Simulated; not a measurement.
# CuNH₂ (singlet): one geometry, many settings at a displaced geometry (v2)

What do other methods and options give for CuNH₂ (singlet) at this geometry, and how long do they take?

The runs use an electronic-structure code, Gaussian basis; the settings change from run to run.

16 further runs of the same task are left out: 6 for a known fault of the program, 6 that didn't finish, 4 set aside as unsound or not needed.

## 1. The geometry

The geometry is a PBE0/def2-TZVP stationary point (not a proven minimum) with its atoms shifted at random (size 0.100 Å).

4 atoms, charge 0, spin multiplicity 1.

Atoms are counted from 1 here; the program's logs count them from 0.

Bond lengths: Cu1–N2 1.784 Å, N2–H3 0.985 Å, N2–H4 1.085 Å. Angles: Cu1–N2–H3 124.5°, Cu1–N2–H4 118.9°, H3–N2–H4 113.3°.

## 2. CCSD(T) on UHF/6-31G

File in.yaml:

```yaml
crystal:
  periodic: [false, false, false]
  atoms:
    - {symbol: Cu, position_ang: [0.030206, -0.000165, 0.371768]}
    - {symbol: N, position_ang: [-0.134668, 0.008209, -1.404643]}
    - {symbol: H, position_ang: [-0.058047, 0.812339, -1.968523]}
    - {symbol: H, position_ang: [0.025061, -0.916038, -1.950309]}
basis:
  gaussian: {orbitals: 6-31G}
magnetization: {spin_polarized: true, initial_magnetization: 0}
correlation: {method: ccsd_t, electrons: outside_noble_gas, diis_vectors: 4}
scf: {lower_state_search: full}
```

Started as:

```console
$ dft run in.yaml --threads 1 --pin off --events-out ev --progress --plain --max-ram 2393MiB
```

Standard output, cut to the lines that bear on the results:

```text
Functional definition: HF
  name "HF"
  cite "Fock, Z. Phys. 61, 126 (1930) doi:10.1007/BF01340294"
  parent pbe
[...]
482 factors; integrals over basis functions are off by at most 2.9e-4 eV
[...]
mean field -46102.16517447 eV, -1694.2233209919 hartree, gradient 3.3e-6 eV, S^2 0.964467; 23 other end points of the search recorded, 0 dependent functions left out
determinant -46102.16517447 eV, -1694.2233209919 hartree, with singles and doubles -46110.16421092 eV, -1694.5172801595 hartree
determinant -46101.93605608 eV, -1694.2149010464 hartree, with singles and doubles -46109.81255217 eV, -1694.5043569388 hartree
determinant -46101.57400103 eV, -1694.2015957687 hartree, with singles and doubles -46109.31684471 eV, -1694.4861400255 hartree
determinant -46101.57145244 eV, -1694.2015021099 hartree, with singles and doubles -46109.31557971 eV, -1694.4860935375 hartree
determinant -46100.67744262 eV, -1694.1686478546 hartree, with singles and doubles -46110.28444367 eV, -1694.5216986315 hartree
determinant -46099.95116319 eV, -1694.1419575781 hartree, with singles and doubles -46108.26136387 eV, -1694.4473518202 hartree
determinant -46099.19832375 eV, -1694.1142912388 hartree, with singles and doubles -46106.80150833 eV, -1694.3937031185 hartree
determinant -46098.70275211 eV, -1694.0960793170 hartree, with singles and doubles -46105.94654477 eV, -1694.3622837873 hartree
determinant -46102.16517447 eV, -1694.2233209919 hartree, with singles and doubles -46110.38335908 eV, -1694.5253337059 hartree
determinant -46101.93605608 eV, -1694.2149010464 hartree, with singles and doubles -46109.86546904 eV, -1694.5063015980 hartree
determinant -46100.67744262 eV, -1694.1686478546 hartree, with singles and doubles -46110.33940914 eV, -1694.5237185754 hartree
10 core orbitals not correlated: weight in the atoms' cores, before any rotation towards them, 1.000 or more for the frozen orbitals, at most 0.000 for the correlated occupied ones
reference -46102.16517447 eV, -1694.2233209919 hartree; 9, 9 occupied and 23, 23 virtual orbitals, 482 factors
second order -7.82752454 eV of doubles, -0.00000000 eV of singles
cycle   1  -8.21818174 eV  change    2.9e-6 eV  update   8.2e-6
[...]
cycle   4  -8.21816178 eV  change    3.6e-6 eV  update   4.3e-6
perturbative correction -0.16984993 eV, -0.0062418698 hartree
Total energy: -46110.55318618 eV, -1694.5315747368 hartree
```

Wall time 28 s (1 thread of Arm Neoverse N1, shared host).

From the report: ⟨S²⟩ of the determinant 0.964 (pure singlet: 0.00); correlation -8.3880 eV; T1 0.113; largest double amplitude 0.14. The determinant is far from a pure spin state, so its energy mixes those of several spin states (harmless only where they are near-degenerate, as at dissociation).

## 3. CCSD/def2-SVP

File in.yaml:

```yaml
crystal:
  periodic: [false, false, false]
  atoms:
    - {symbol: Cu, position_ang: [0.030206, -0.000165, 0.371768]}
    - {symbol: N, position_ang: [-0.134668, 0.008209, -1.404643]}
    - {symbol: H, position_ang: [-0.058047, 0.812339, -1.968523]}
    - {symbol: H, position_ang: [0.025061, -0.916038, -1.950309]}
basis:
  gaussian: {orbitals: def2-SVP}
magnetization: {spin_polarized: false}
hamiltonian: {xc: {name: B3LYP}}
correlation: {method: ccsd, electrons: outside_noble_gas}
accuracy: high
scf: {omitted_lower_state_checks: [cluster_reference]}
```

Same command.

Standard output, cut to the lines that bear on the results:

```text
Functional definition: B3LYP
  name "B3LYP"
  cite "Stephens, Devlin, Chabalowski & Frisch, J. Phys. Chem. 98, 11623 (1994) doi:10.1021/j100096a001"
  cite "Becke, Phys. Rev. A 38, 3098 (1988) doi:10.1103/PhysRevA.38.3098"
  cite "Lee, Yang & Parr, Phys. Rev. B 37, 785 (1988) doi:10.1103/PhysRevB.37.785"
  cite "Vosko, Wilk & Nusair, Can. J. Phys. 58, 1200 (1980) doi:10.1139/p80-159"
[...]
1203 factors; integrals over basis functions are off by at most 4.3e-9 eV
[...]
mean field -46155.84030312 eV, -1696.1958455875 hartree, gradient 2.9e-8 eV, S^2 0.000000; 0 other end points of the search recorded, 0 dependent functions left out
10 core orbitals not correlated: weight in the atoms' cores, before any rotation towards them, 1.000 or more for the frozen orbitals, at most 0.000 for the correlated occupied ones
reference -46101.43855986 eV, -1694.1966183976 hartree; 9, 9 occupied and 36, 36 virtual orbitals, 1203 factors
second order -14.23672314 eV of doubles, -0.56075388 eV of singles
cycle   1  -12.21695324 eV  change     2.5e0 eV  update   2.0e-1
[...]
cycle  34  -13.21095409 eV  change   -1.7e-9 eV  update   1.3e-9
Total energy: -46114.64951395 eV, -1694.6821120056 hartree
Checks for a lower state left out: cluster_reference
```

Wall time 14 s (1 thread of Arm Neoverse N1, shared host).

From the report: correlation -13.2110 eV; T1 0.017; largest double amplitude 0.04. The orbitals are Kohn-Sham ones, so correlation energy and T1 don't compare with those on Hartree-Fock orbitals.

## 4. CCSD on RHF/def2-SVP

Changes to in.yaml since step 3:

```diff
@@ -10,5 +10,3 @@
 magnetization: {spin_polarized: false}
-hamiltonian: {xc: {name: B3LYP}}
-correlation: {method: ccsd, electrons: outside_noble_gas}
-accuracy: high
+correlation: {method: ccsd, electrons: valence, diis_vectors: 12}
 scf: {omitted_lower_state_checks: [cluster_reference]}
```

The command is unchanged.

Standard output, cut to the lines that bear on the results:

```text
Functional definition: HF
  name "HF"
  cite "Fock, Z. Phys. 61, 126 (1930) doi:10.1007/BF01340294"
  parent pbe
[...]
593 factors; integrals over basis functions are off by at most 1.3e-3 eV
[...]
mean field -46102.08235165 eV, -1694.2202773095 hartree, gradient 2.7e-6 eV, S^2 0.000000; 0 other end points of the search recorded, 0 dependent functions left out
6 core orbitals not correlated: weight in the atoms' cores, before any rotation towards them, 1.000 or more for the frozen orbitals, at most 0.000 for the correlated occupied ones
reference -46102.08235165 eV, -1694.2202773095 hartree; 13, 13 occupied and 36, 36 virtual orbitals, 593 factors
second order -15.43206562 eV of doubles, -0.00000000 eV of singles
cycle   1  -13.68429394 eV  change     1.7e0 eV  update   1.7e-1
[...]
cycle  19  -14.59160715 eV  change   -8.6e-6 eV  update   1.6e-5
Total energy: -46116.67395880 eV, -1694.7565089815 hartree
Checks for a lower state left out: cluster_reference
```

Wall time 3.3 s (1 thread of Arm Neoverse N1, shared host).

From the report: correlation -14.5916 eV; T1 0.046; largest double amplitude 0.04.

## 5. CISD/def2-SVP

File in.yaml:

```yaml
crystal:
  periodic: [false, false, false]
  atoms:
    - {symbol: Cu, position_ang: [0.030206, -0.000165, 0.371768]}
    - {symbol: N, position_ang: [-0.134668, 0.008209, -1.404643]}
    - {symbol: H, position_ang: [-0.058047, 0.812339, -1.968523]}
    - {symbol: H, position_ang: [0.025061, -0.916038, -1.950309]}
basis:
  gaussian: {orbitals: def2-SVP, fitting: {mean_field: def2-universal-jkfit}, point_charges: [{charge: 0.50, position_ang: [2.622, -0.554, -0.053]}]}
correlation: {active_space: {ras: {orbitals: [13, 0, 36], electrons: 26, max_holes: 2, max_particles: 2}, fixed_orbitals: true}}
```

The command is unchanged.

Standard output:

```text
Functional definition: HF
  name "HF"
  cite "Fock, Z. Phys. 61, 126 (1930) doi:10.1007/BF01340294"
  parent pbe
  exchange = exact_x
  correlation = 0
377 factors; integrals over basis functions are off by at most 2.1e-1 eV
mean field evaluation 1: about -46097.3737 eV, gradient 5.4e1 eV
mean field evaluation 2: about -46097.8277 eV, gradient 5.9e1 eV
mean field evaluation 4: about -46102.1579 eV, gradient 2.1e0 eV
mean field evaluation 8: about -46102.1798 eV, gradient 1.7e-6 eV
mean field -46102.17976794 eV, -1694.2238572920 hartree, gradient 1.7e-6 eV, S^2 0.000000; 0 other end points of the search recorded, 0 dependent functions left out
reference -46102.17976794 eV, -1694.2238572920 hartree; 19, 19 occupied and 36, 36 virtual orbitals, 377 factors
state -46115.43064944 eV, -1694.7108182054 hartree
Total energy: -46115.43064944 eV, -1694.7108182054 hartree
```

Wall time 37 s (1 thread of Arm Neoverse N1, shared host); peak memory 0.26 GiB.

From the report: 318,241 determinants.

## 6. CCSD/STO-3G

File in.yaml:

```yaml
crystal:
  periodic: [false, false, false]
  atoms:
    - {symbol: Cu, position_ang: [0.030206, -0.000165, 0.371768]}
    - {symbol: N, position_ang: [-0.134668, 0.008209, -1.404643]}
    - {symbol: H, position_ang: [-0.058047, 0.812339, -1.968523]}
    - {symbol: H, position_ang: [0.025061, -0.916038, -1.950309]}
basis:
  gaussian: {orbitals: STO-3G}
magnetization: {spin_polarized: true, initial_magnetization: 0}
hamiltonian: {xc: {name: r2SCAN}}
correlation: {method: ccsd, electrons: outside_noble_gas}
```

Launched as before.

Standard output, cut to the lines that bear on the results:

```text
Functional definition: r2SCAN
  name "r2SCAN"
  cite "Furness, Kaplan, Ning, Perdew & Sun, J. Phys. Chem. Lett. 11, 8208 (2020) doi:10.1021/acs.jpclett.0c02405"
  cite "Furness, Kaplan, Ning, Perdew & Sun, J. Phys. Chem. Lett. 11, 9248 (2020) doi:10.1021/acs.jpclett.0c03077"
  parent r2scan
[...]
243 factors; integrals over basis functions are off by at most 1.2e-3 eV
[...]
a density is far from that of the atoms, so the factors are made again for it
265 factors; integrals over basis functions are off by at most 2.8e-5 eV
[...]
mean field -45630.38315973 eV, -1676.8856517355 hartree, gradient 1.1e-9 eV, S^2 1.170939; 11 other end points of the search recorded, 0 dependent functions left out
10 core orbitals not correlated: weight in the atoms' cores, before any rotation towards them, 0.994 or more for the frozen orbitals, at most 0.003 for the correlated occupied ones
reference -45587.55182583 eV, -1675.3116292468 hartree; 9, 9 occupied and 6, 6 virtual orbitals, 265 factors
second order -3.06294683 eV of doubles, -0.70649091 eV of singles
cycle   1  -3.66571728 eV  change    6.2e-2 eV  update   1.2e-1
[...]
cycle 119  -5.82355189 eV  change   -2.8e-6 eV  update   2.2e-5
WARN: the results are in doubt because among natural orbitals full CI differs from the method by +2.933 eV
Total energy: -45593.37537772 eV, -1675.5256408315 hartree
In doubt: among natural orbitals full CI differs from the method by +2.933 eV
```

Run time: 10 min. Hardware: 1 thread of Arm Neoverse N1, shared host.

From the report: ⟨S²⟩ of the determinant 1.171 (pure singlet: 0.00); correlation -5.8236 eV; T1 0.065; largest double amplitude 0.63. The determinant is far from a pure spin state, so its energy mixes those of several spin states (harmless only where they are near-degenerate, as at dissociation). The orbitals are Kohn-Sham ones, so correlation energy and T1 don't compare with those on Hartree-Fock orbitals. Mind the lines of doubt at the end of the log.

## 7. The runs in one table

 † marks a result that the program doubts.

| level | correlated | functions | energy (eV) | time |
| --- | --- | --- | --- | --- |
| CCSD(T) on UHF/6-31G | outside noble gas | 42 | -46110.5532 | 28 s |
| CCSD/def2-SVP (on B3LYP orbitals) | outside noble gas | 55 | -46114.6495 | 14 s |
| CCSD on RHF/def2-SVP | valence | 55 | -46116.6740 | 3.3 s |
| CISD/def2-SVP (beside a point charge) | valence | 55 | -46115.4306 | 37 s |
| CCSD/STO-3G (on r2SCAN orbitals) † | outside noble gas | 25 | -45593.3754 | 10 min |

## 8. Results

| quantity | value |
| --- | --- |
| runs | 5 |
| quickest | CCSD on RHF/def2-SVP, 3.3 s |
| slowest | CCSD/STO-3G (on r2SCAN orbitals) †, 10 min |

What this shows: Total energies in different bases, with other cores or another treatment of relativity can't be set against each other. CCSD/STO-3G (on r2SCAN orbitals) † took 182 times as long as CCSD on RHF/def2-SVP; the jobs differ in more than the method.
